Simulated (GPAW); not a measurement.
# NaFeO3 (Pm-3m) in GPAW: further runs

The runs below take NaFeO3 through band structure, equation of state, with PBEsol, LDA.

All numbers are computed with GPAW 26.7.0; they aren't measurements. Logs are shortened: lines on timing, memory, paths and dates and some standing lists are left out, and cuts for length are marked. The log counts tension as positive stress, the text compression.

## 1. Starting point

It takes space group Pm-3m (No. 221, cubic). Conventional cell: a = 3.830 Å, b = 3.830 Å, c = 3.830 Å, α = 90.00°, β = 90.00°, γ = 90.00°. Around Fe (site symmetry m-3m) lie 6 O at 1.92 Å. Around Na (site symmetry m-3m) lie 12 O at 2.71 Å. O (site symmetry 4/mmm) has 2 Fe at 1.92 Å as nearest neighbours.

The cell comes from a database or a generator and needn't be the stable form of this composition.

## 2. Band structure, PBEsol, collinear spin, ferromagnetic start

Input file run.py:

```python
from ase import Atoms
from ase.dft.bandgap import bandgap
from ase.io import write
from ase.units import GPa
from gpaw import GPAW, PW, setup_paths

setup_paths.insert(0, '.')

atoms = Atoms(['Fe', 'Na', 'O', 'O', 'O'],
              cell=[[3.830481, 0.0, 0.0],
                    [0.0, 3.830481, 0.0],
                    [0.0, 0.0, 3.830481]],
              scaled_positions=[[0.5, 0.5, 0.5],
                                [0.0, 0.0, 0.0],
                                [0.0, 0.5, 0.5],
                                [0.5, 0.0, 0.5],
                                [0.5, 0.5, 0.0]],
              pbc=True)
atoms.set_initial_magnetic_moments([3.0, 0.0, 0.0, 0.0, 0.0])

calc = GPAW(mode=PW(800),
            xc='PBEsol',
            kpts={'size': (6, 6, 6), 'gamma': True},
            occupations={'name': 'fermi-dirac', 'width': 0.05},
            nbands=32,
            convergence={'density': 1e-05, 'energy': 1e-05},
            maxiter=150,
            txt='gpaw.txt')
atoms.calc = calc
energy = atoms.get_potential_energy()
forces = atoms.get_forces()
stress = atoms.get_stress()
calc.write('gs.gpw')
write('result.traj', atoms)
print(f'Energy: {energy:.6f} eV')
print('Forces (eV/A):')
print(forces.round(4))
print('Stress (GPa):', (stress / GPa).round(3))
print('Moments:', calc.get_magnetic_moments().round(3))
print('Fermi level:', round(calc.get_fermi_level(), 4), 'eV')
print(f'Gap: {bandgap(calc)[0]:.4f} eV, direct: {bandgap(calc, direct=True)[0]:.4f} eV')

path = atoms.cell.bandpath('GXMGRX,MR', npoints=60, eps=1e-4)
bs_calc = calc.fixed_density(kpts=path, symmetry='off', nbands=47,
                             convergence={'bands': 'CBM+6.0', 'eigenstates': 1e-6}, txt='bands.txt')
bs = bs_calc.band_structure()
bs.write('bs.json')
print(f'Gap on the path: {bandgap(bs_calc)[0]:.4f} eV')
```

Potentials or basis: PAW data sets generated in the run's folder for this functional, pw.

On the command line:

```console
$ gpaw-setup -f PBEsol Fe Na O
$ OMP_NUM_THREADS=1 python run.py
```

gpaw.txt:

```text
__  _  _
 | _ |_)|_||  |
 |__||  | ||/\| - 26.7.0

Input parameters:
  mode=PW(ecut=800.0),
  convergence={'density': 1e-05, 'energy': 1e-05},
  kpts=MonkhorstPack(size=(6, 6, 6), gamma=True),
  maxiter=150,
  nbands=32,
  occupations=Occupations(name='fermi-dirac', width=0.05),
  xc=XC(name='PBEsol')

Diagonalizing LCAO Hamiltonian
Converting LCAO to pw mode
   .--------.
  /|        |
 * |        |
 |O|   Fe   |
 | |  O     |
 | .--------.
 |/    O   /
 Na-------*

Atoms  # Å, Bohr magnetons
|   | symbol |        x |        y |        z |    initial magnetic moments |
|---|--------|----------|----------|----------|-----------------------------|
| 0 |     Fe | 1.915240 | 1.915240 | 1.915240 | ( 0.0000,  0.0000,  3.0000) |
| 1 |     Na | 0.000000 | 0.000000 | 0.000000 | ( 0.0000,  0.0000,  0.0000) |
| 2 |      O | 0.000000 | 1.915240 | 1.915240 | ( 0.0000,  0.0000,  0.0000) |
| 3 |      O | 1.915240 | 0.000000 | 1.915240 | ( 0.0000,  0.0000,  0.0000) |
| 4 |      O | 1.915240 | 1.915240 | 0.000000 | ( 0.0000,  0.0000,  0.0000) |

Unit cell  # Å
| periodic |        x |        y |        z |  lengths |    angles |
|----------|----------|----------|----------|----------|-----------|
|      yes | 3.830481 | 0.000000 | 0.000000 | 3.830481 | 90.000000 |
|      yes | 0.000000 | 3.830481 | 0.000000 | 3.830481 | 90.000000 |
|      yes | 0.000000 | 0.000000 | 3.830481 | 3.830481 | 90.000000 |

Number of symmetries: 48
Symmetry operations  # r_c * U_cc + t_c -> r_c
|    | kind |            matrix            |
|----|------|------------------------------|
|  0 |  E   |  1, 0, 0,  0, 1, 0,  0, 0, 1 |
|  1 |  σ   |  1, 0, 0,  0, 1, 0,  0, 0,-1 |
|  2 |  σ   |  1, 0, 0,  0, 0, 1,  0, 1, 0 |
|  3 |  C4  |  1, 0, 0,  0, 0, 1,  0,-1, 0 |
|  4 |  C4  |  1, 0, 0,  0, 0,-1,  0, 1, 0 |
|  5 |  σ   |  1, 0, 0,  0, 0,-1,  0,-1, 0 |
|  6 |  σ   |  1, 0, 0,  0,-1, 0,  0, 0, 1 |
|  7 |  C2  |  1, 0, 0,  0,-1, 0,  0, 0,-1 |
|  8 |  σ   |  0, 1, 0,  1, 0, 0,  0, 0, 1 |
|  9 |  C2  |  0, 1, 0,  1, 0, 0,  0, 0,-1 |
| 10 |  C3  |  0, 1, 0,  0, 0, 1,  1, 0, 0 |
| 11 |  S6  |  0, 1, 0,  0, 0, 1, -1, 0, 0 |
| 12 |  S6  |  0, 1, 0,  0, 0,-1,  1, 0, 0 |
| 13 |  C3  |  0, 1, 0,  0, 0,-1, -1, 0, 0 |
| 14 |  C4  |  0, 1, 0, -1, 0, 0,  0, 0, 1 |
| 15 |  S4  |  0, 1, 0, -1, 0, 0,  0, 0,-1 |
| 16 |  C3  |  0, 0, 1,  1, 0, 0,  0, 1, 0 |
| 17 |  S6  |  0, 0, 1,  1, 0, 0,  0,-1, 0 |
| 18 |  σ   |  0, 0, 1,  0, 1, 0,  1, 0, 0 |
| 19 |  C4  |  0, 0, 1,  0, 1, 0, -1, 0, 0 |
| 20 |  C2  |  0, 0, 1,  0,-1, 0,  1, 0, 0 |
| 21 |  S4  |  0, 0, 1,  0,-1, 0, -1, 0, 0 |
| 22 |  S6  |  0, 0, 1, -1, 0, 0,  0, 1, 0 |
| 23 |  C3  |  0, 0, 1, -1, 0, 0,  0,-1, 0 |
| 24 |  S6  |  0, 0,-1,  1, 0, 0,  0, 1, 0 |
| 25 |  C3  |  0, 0,-1,  1, 0, 0,  0,-1, 0 |
| 26 |  C4  |  0, 0,-1,  0, 1, 0,  1, 0, 0 |
| 27 |  σ   |  0, 0,-1,  0, 1, 0, -1, 0, 0 |
| 28 |  S4  |  0, 0,-1,  0,-1, 0,  1, 0, 0 |
| 29 |  C2  |  0, 0,-1,  0,-1, 0, -1, 0, 0 |
| 30 |  C3  |  0, 0,-1, -1, 0, 0,  0, 1, 0 |
| 31 |  S6  |  0, 0,-1, -1, 0, 0,  0,-1, 0 |
| 32 |  C4  |  0,-1, 0,  1, 0, 0,  0, 0, 1 |
| 33 |  S4  |  0,-1, 0,  1, 0, 0,  0, 0,-1 |
| 34 |  S6  |  0,-1, 0,  0, 0, 1,  1, 0, 0 |
| 35 |  C3  |  0,-1, 0,  0, 0, 1, -1, 0, 0 |
| 36 |  C3  |  0,-1, 0,  0, 0,-1,  1, 0, 0 |
| 37 |  S6  |  0,-1, 0,  0, 0,-1, -1, 0, 0 |
| 38 |  σ   |  0,-1, 0, -1, 0, 0,  0, 0, 1 |
| 39 |  C2  |  0,-1, 0, -1, 0, 0,  0, 0,-1 |
| 40 |  σ   | -1, 0, 0,  0, 1, 0,  0, 0, 1 |
| 41 |  C2  | -1, 0, 0,  0, 1, 0,  0, 0,-1 |
| 42 |  C2  | -1, 0, 0,  0, 0, 1,  0, 1, 0 |
| 43 |  S4  | -1, 0, 0,  0, 0, 1,  0,-1, 0 |
| 44 |  S4  | -1, 0, 0,  0, 0,-1,  0, 1, 0 |
| 45 |  C2  | -1, 0, 0,  0, 0,-1,  0,-1, 0 |
| 46 |  C2  | -1, 0, 0,  0,-1, 0,  0, 0, 1 |
| 47 |  i   | -1, 0, 0,  0,-1, 0,  0, 0,-1 |

BZ-sampling:
  Number of BZ points: 216
  Number of IBZ points: 20

  Monkhorst-Pack size: [6, 6, 6]
  Monkhorst-Pack shift: [0.08333333333333333, 0.08333333333333333, 0.08333333333333333]

K-points  # in reciprocal-cell coordinates
|     |                                coordinates |     weight |
[... 58 lines left out ...]
    compensation charges:
      type: gauss
      rc: 0.21  # [Å]
      lmax: 2
    cutoffs:
      filter: 1.17  # [Å]
      core: 0.83  # [Å]
    projectors
    | kind |    occ | energy [eV] | rcut [Å] |
    |------|--------|-------------|----------|
    |   2s |  2.000 |     -23.808 |    0.688 |
    |   2p |  4.000 |      -8.972 |    0.598 |
    |    s |        |       3.404 |    0.688 |
    |    p |        |      18.239 |    0.598 |
    |    d |        |       0.000 |    0.619 |

    Using partial waves for O as LCAO basis

Reference energy: -45097.032930  # eV

eigensolver:
  PPCG
  Converge bands: occupied
  niter=2

density mixing:
  MSR1-Mixer
  Pratt-step length: 0.05
  Maximum mixing coefficient: 0.75
  Old densities: 10
  SVD Regularization: 0.005
  Good broyden scale: 1.0
  Trust region scale: 1.0
  Backstep threshold: 4.0
  History deletion threshold: 6.0
  Fourier metric: weight=20.0, sigma=0.015

occupation numbers:
  Fermi-Dirac:
    width: 0.0500  # eV

poisson solver:
  ecut: 6400.0  # eV

xc functional:
  name: PBEsol with 2 nearest neighbor stencil

convergence criteria:
- Maximum integral of absolute [dens]ity change: 1e-05 electrons / valence electron
- Maximum [total energy] change in last 3 cyles: 1e-05 eV / valence electron
- Maximum integral of absolute [eigenst]ate change: 4e-08 eV^2 / valence electron
maximum number of iterations: 150

SCF iterations
|iter     | |      energy | eigst |  dens |  magmom |
|---------|-|-------------|-------|-------|---------|
|iter:   1| |  -37.966594 | -0.14 |       |  +3.0052|
|iter:   2| |  -34.636383 | -1.84 | -0.75 |  +3.0049|
|iter:   3| |  -34.457528 | -1.19 | -0.85 |  +3.0037|
|iter:   4| |  -32.816224 | -1.90 | -0.78 |  +2.9672|
|iter:   5| |  -32.868307 | -2.88 | -1.24 |  +3.0934|
|iter:   6| |  -32.983736 | -2.91 | -1.36 |  +3.4724|
|iter:   7| |  -33.021124 | -3.41 | -1.69 |  +3.7154|
|iter:   8| |  -33.036493 | -3.77 | -2.05 |  +3.9236|
|iter:   9| |  -33.036926 | -4.36 | -2.06 |  +3.9769|
|iter:  10| |  -33.036394 | -5.14 | -2.33 |  +3.9669|
|iter:  11| |  -33.036602 | -5.63 | -2.62 |  +3.9344|
|iter:  12| |  -33.036675c| -5.38 | -2.70 |  +3.9305|
|iter:  13| |  -33.036719c| -6.54 | -3.30 |  +3.9270|
|iter:  14| |  -33.036732c| -7.49c| -3.86 |  +3.9265|
|iter:  15| |  -33.036732c| -8.10c| -4.76 |  +3.9268|
|iter:  16| |  -33.036732c| -8.83c| -5.51c|  +3.9268|

Converged in 16 steps
Energy contributions relative to reference atoms: (reference = -45097.032930)

Energy contributions:
  Kinetic:           6.521725
  Coulomb:         -11.490948
  Zero:              0.846982
  External:          0.000000
  Xc:              -28.906941
  Entropy:          -0.015101
  Spinorbit:         0.000000
  ----------------------------
  Free energy:     -33.044283
  Extrapolated:    -33.036732

dipole moment: (-14.347774, -14.347774, -14.347774)  # |e|*Ang

Total magnetic moment: (0.000000, 0.000000, 3.926793)

Local magnetic moments
|        x |        y |        z |
|----------|----------|----------|
| 0.000000 | 0.000000 | 2.587835 |  # Fe   0
| 0.000000 | 0.000000 | 0.001741 |  # Na   1
| 0.000000 | 0.000000 | 0.266391 |  # O    2
| 0.000000 | 0.000000 | 0.266391 |  # O    3
| 0.000000 | 0.000000 | 0.266391 |  # O    4

Fermi level: 2.813
Eigenvalues  # (at kpt = [0.000, 0.000, 0.000])
| band index |      eig [eV] | occ [0-1] |      eig [eV] | occ [0-1] |
|------------|---------------|-----------|---------------|-----------|
|          0 |       -18.539 |     1.000 |       -18.538 |     1.000 |
|        ... |               |           |               |           |
|         11 |        -0.399 |     1.000 |         2.137 |     1.000 |
|         12 |         0.998 |     1.000 |         2.300 |     1.000 |
|         13 |         0.998 |     1.000 |         2.300 |     1.000 |
|         14 |         1.246 |     1.000 |         2.300 |     1.000 |
|         15 |         1.246 |     1.000 |         2.436 |     0.999 |
|         16 |         1.246 |     1.000 |         2.436 |     0.999 |
[... 8 lines left out ...]
|         25 |        17.934 |     0.000 |        18.273 |     0.000 |
|         26 |        17.934 |     0.000 |        18.273 |     0.000 |
|        ... |               |           |               |           |
|         31 |        24.935 |     0.000 |        25.526 |     0.000 |

No gap
No difference between direct/indirect transitions

Forces  # eV/Ang
|        x |        y |        z |
|----------|----------|----------|
| -0.00000 |  0.00000 | -0.00000 |  # Fe   0
|  0.00000 | -0.00000 |  0.00000 |  # Na   1
|  0.00000 |  0.00000 |  0.00000 |  # O    2
|  0.00000 |  0.00000 |  0.00000 |  # O    3
|  0.00000 |  0.00000 |  0.00000 |  # O    4

Stress tensor  # eV/Ang^3
|         x |         y |        z |
|-----------|-----------|----------|
|  0.082581 | -0.000000 | 0.000000 |
| -0.000000 |  0.082581 | 0.000000 |
|  0.000000 |  0.000000 | 0.082581 |

# Writing to gs.gpw (mode='')
```

Wall time 3.7 min (1 thread of Arm Neoverse V1, shared host); peak memory 0.6 GiB.

What came out:

- Free energy: -33.0443 eV
- Pressure: -13.2 GPa
- Band gap along the path: none (metal or under the smearing width)
- Net moment: 3.93 μB per cell
- Site moments: Fe +2.59; Na +0.00; O +0.27 μB

Levels at the corners of the path, in eV from the Fermi level:
Spin up:
| point | band 17 | band 18 | band 19 | band 20 | band 21 |
| --- | --- | --- | --- | --- | --- |
| Γ | -1.57 | -1.16 | -1.16 | -1.16 | 5.54 |
| X | -1.31 | -0.67 | -0.67 | 0.86 | 8.55 |
| M | -0.67 | -0.61 | -0.56 | 2.97 | 9.85 |
| Γ | -1.57 | -1.16 | -1.16 | -1.16 | 5.54 |
| R | -0.54 | -0.54 | 2.98 | 2.98 | 8.44 |
| X | -1.31 | -0.67 | -0.67 | 0.86 | 8.55 |
| M | -0.67 | -0.61 | -0.56 | 2.97 | 9.85 |
| R | -0.54 | -0.54 | 2.98 | 2.98 | 8.44 |
Spin down:
```
point  band 11  band 12  band 13  band 14  band 15  band 16  band 17  band 18  band 19  band 20
    Γ    -0.68    -0.68    -0.51    -0.51    -0.51    -0.38    -0.38    -0.38     0.58     0.58
    X    -2.59    -2.34    -1.09    -0.57    -0.57    -0.36     0.58     1.43     1.43     2.69
    M    -2.57    -2.57    -1.61    -1.61     0.41     1.44     1.44     1.49     1.49     4.56
    Γ    -0.68    -0.68    -0.51    -0.51    -0.51    -0.38    -0.38    -0.38     0.58     0.58
    R    -4.26    -4.26     0.43     0.43     0.43     1.54     1.54     1.54     4.57     4.57
    X    -2.59    -2.34    -1.09    -0.57    -0.57    -0.36     0.58     1.43     1.43     2.69
    M    -2.57    -2.57    -1.61    -1.61     0.41     1.44     1.44     1.49     1.49     4.56
    R    -4.26    -4.26     0.43     0.43     0.43     1.54     1.54     1.54     4.57     4.57
```

Caveat: a cell with one magnetic atom can't hold antiferromagnetic order, which such compounds often take; semilocal functionals often make such compounds metallic where correlation or magnetic order opens a gap, which also shifts bond lengths.

## 3. Band structure, LDA, collinear spin, ferromagnetic start

Edit run.py of step 2 so:

```diff
@@ -4,5 +4,3 @@
 from ase.units import GPa
-from gpaw import GPAW, PW, setup_paths
-
-setup_paths.insert(0, '.')
+from gpaw import GPAW, PW
 
@@ -21,3 +19,3 @@
 calc = GPAW(mode=PW(800),
-            xc='PBEsol',
+            xc='LDA',
             kpts={'size': (6, 6, 6), 'gamma': True},
```

Potentials or basis: the program's PAW data sets (release 1.2.1) made for this functional, pw.

On the command line:

```console
$ OMP_NUM_THREADS=1 python run.py
```

Wall time 3.5 min (1 thread of Arm Neoverse V1, shared host); peak memory 0.6 GiB.

It converged, with:

* Free energy: -34.9696 eV
* Pressure: -19.4 GPa
* Band gap along the path: none (metal or under the smearing width)
* Net moment: 3.92 μB per cell
* Site moments: Fe +2.52; Na +0.00; O +0.28 μB

Levels at the corners of the path, in eV from the Fermi level:
Spin up:
```tsv
point	band 15	band 16	band 17	band 18	band 19	band 20	band 21
Γ	-1.52	-1.52	-1.52	-1.16	-1.16	-1.16	5.41
X	-1.73	-1.29	-1.29	-0.56	-0.56	0.90	6.41
M	-0.92	-0.56	-0.56	-0.55	-0.51	2.96	6.41
Γ	-1.52	-1.52	-1.52	-1.16	-1.16	-1.16	5.41
R	-0.84	-0.49	-0.49	-0.49	2.96	2.96	6.41
X	-1.73	-1.29	-1.29	-0.56	-0.56	0.90	6.41
M	-0.92	-0.56	-0.56	-0.55	-0.51	2.96	6.41
R	-0.84	-0.49	-0.49	-0.49	2.96	2.96	6.41
```
Spin down:
| point | band 12 | band 13 | band 14 | band 15 | band 16 | band 17 | band 18 | band 19 |
| --- | --- | --- | --- | --- | --- | --- | --- | --- |
| Γ | -0.67 | -0.49 | -0.49 | -0.49 | -0.47 | -0.47 | -0.47 | 0.57 |
| X | -2.35 | -1.09 | -0.55 | -0.55 | -0.45 | 0.58 | 1.37 | 1.37 |
| M | -2.60 | -1.61 | -1.61 | 0.40 | 1.37 | 1.37 | 1.40 | 1.49 |
| Γ | -0.67 | -0.49 | -0.49 | -0.49 | -0.47 | -0.47 | -0.47 | 0.57 |
| R | -4.29 | 0.42 | 0.42 | 0.42 | 1.46 | 1.46 | 1.46 | 4.58 |
| X | -2.35 | -1.09 | -0.55 | -0.55 | -0.45 | 0.58 | 1.37 | 1.37 |
| M | -2.60 | -1.61 | -1.61 | 0.40 | 1.37 | 1.37 | 1.40 | 1.49 |
| R | -4.29 | 0.42 | 0.42 | 0.42 | 1.46 | 1.46 | 1.46 | 4.58 |

Caveat: a cell with one magnetic atom can't hold antiferromagnetic order, which such compounds often take; semilocal functionals often make such compounds metallic where correlation or magnetic order opens a gap, which also shifts bond lengths.

## 4. Equation of state, LDA, collinear spin, ferromagnetic start

Input file run.py:

```python
from ase import Atoms
from ase.eos import EquationOfState
from ase.io import Trajectory
from ase.units import GPa
from gpaw import GPAW, PW

atoms = Atoms(['Fe', 'Na', 'O', 'O', 'O'],
              cell=[[3.830481, 0.0, 0.0],
                    [0.0, 3.830481, 0.0],
                    [0.0, 0.0, 3.830481]],
              scaled_positions=[[0.5, 0.5, 0.5],
                                [0.0, 0.0, 0.0],
                                [0.0, 0.5, 0.5],
                                [0.5, 0.0, 0.5],
                                [0.5, 0.5, 0.0]],
              pbc=True)
atoms.set_initial_magnetic_moments([3.0, 0.0, 0.0, 0.0, 0.0])

traj = Trajectory('eos.traj', 'w')
volumes, energies = [], []
for x in [0.94, 0.96, 0.98, 1.0, 1.02, 1.04, 1.06]:
    a = atoms.copy()
    a.set_cell(atoms.cell * x**(1 / 3), scale_atoms=True)
    calc = GPAW(mode=PW(800),
                xc='LDA',
                kpts={'size': (6, 6, 6), 'gamma': True},
                occupations={'name': 'fermi-dirac', 'width': 0.05},
                nbands=32,
                convergence={'density': 1e-05, 'energy': 1e-05},
                maxiter=150,
                txt=f'eos-{x:.2f}.txt')
    a.calc = calc
    energies.append(a.get_potential_energy(force_consistent=True))
    volumes.append(a.get_volume())
    p = -a.get_stress()[:3].mean() / GPa
    calc.write(f'eos-{x:.2f}.gpw')
    traj.write(a)
    print(f'{x:.2f} {volumes[-1]:10.4f} A^3 {energies[-1]:14.6f} eV {p:9.3f} GPa', flush=True)

v0, e0, B = EquationOfState(volumes, energies, eos='birchmurnaghan').fit()
print(f'V0 = {v0:.4f} A^3, E0 = {e0:.6f} eV, B0 = {B / GPa:.2f} GPa')
```

On the command line:

```console
$ OMP_NUM_THREADS=1 python run.py
```

Wall time 12 min (1 thread of Arm Neoverse V1, shared host); peak memory 0.43 GiB.

Results (log left out):

```yaml
Equilibrium_volume: "9.85 Å³/atom (rough: see the caveat)"
Bulk_modulus: 216 GPa (rough)
```

Energy against volume, from the lowest point:
| volume (Å³/atom) | energy (meV/atom) |
| --- | --- |
| 10.566 | 0.00 |
| 10.791 | 19.18 |
| 11.016 | 41.78 |
| 11.241 | 67.35 |
| 11.465 | 95.34 |
| 11.690 | 125.40 |
| 11.915 | 157.04 |

Caveat: the minimum lies near or beyond the end of the volumes run.

## 5. For comparison

An earlier run on the cell as given: functional PBEsol; potentials or basis PAW data sets generated in the run's folder for this functional; cutoff 800 eV; basis pw; k mesh 7 × 7 × 7; occupations fermi-dirac, width 0.05 eV; collinear spin, ferromagnetic start; starting moments [3.0, 0.0, 0.0, 0.0, 0.0] μB.

- Pressure: -12.7 GPa
- Band gap on the k mesh: none (metal or under the smearing width)
- Net moment: 4.03 μB per cell
- Site moments: Fe +2.63; Na +0.00; O +0.28 μB

## 6. The runs side by side

| task | level | potentials or basis | k mesh | band path | band points | pressure (GPa) | moment (μB) |
| --- | --- | --- | --- | --- | --- | --- | --- |
| band structure | PBEsol | PAW data sets generated in the run's folder for this functional, pw | 6 × 6 × 6 | GXMGRX,MR | 60 | -13.2 | 3.93 |
| band structure | LDA | the program's PAW data sets (release 1.2.1) made for this functional, pw | 6 × 6 × 6 | GXMGRX,MR | 60 | -19.4 | 3.92 |
| equation of state | LDA | the program's PAW data sets (release 1.2.1) made for this functional, pw | 6 × 6 × 6 | - | - | - | - |
| single point | PBEsol | PAW data sets generated in the run's folder for this functional, pw | 7 × 7 × 7 | - | - | -12.7 | 4.03 |

Alike in all rows: spin collinear, ferromagnetic start; cell as given; cutoff (eV) 800; smearing fermi-dirac 0.05 eV.

Caveats: a cell with one magnetic atom can't hold antiferromagnetic order, which such compounds often take (some runs); semilocal functionals often make such compounds metallic where correlation or magnetic order opens a gap, which also shifts bond lengths (some runs); the minimum lies near or beyond the end of the volumes run (some runs).

Total energies depend on the potentials used, so only differences within one code and one set of settings carry meaning.
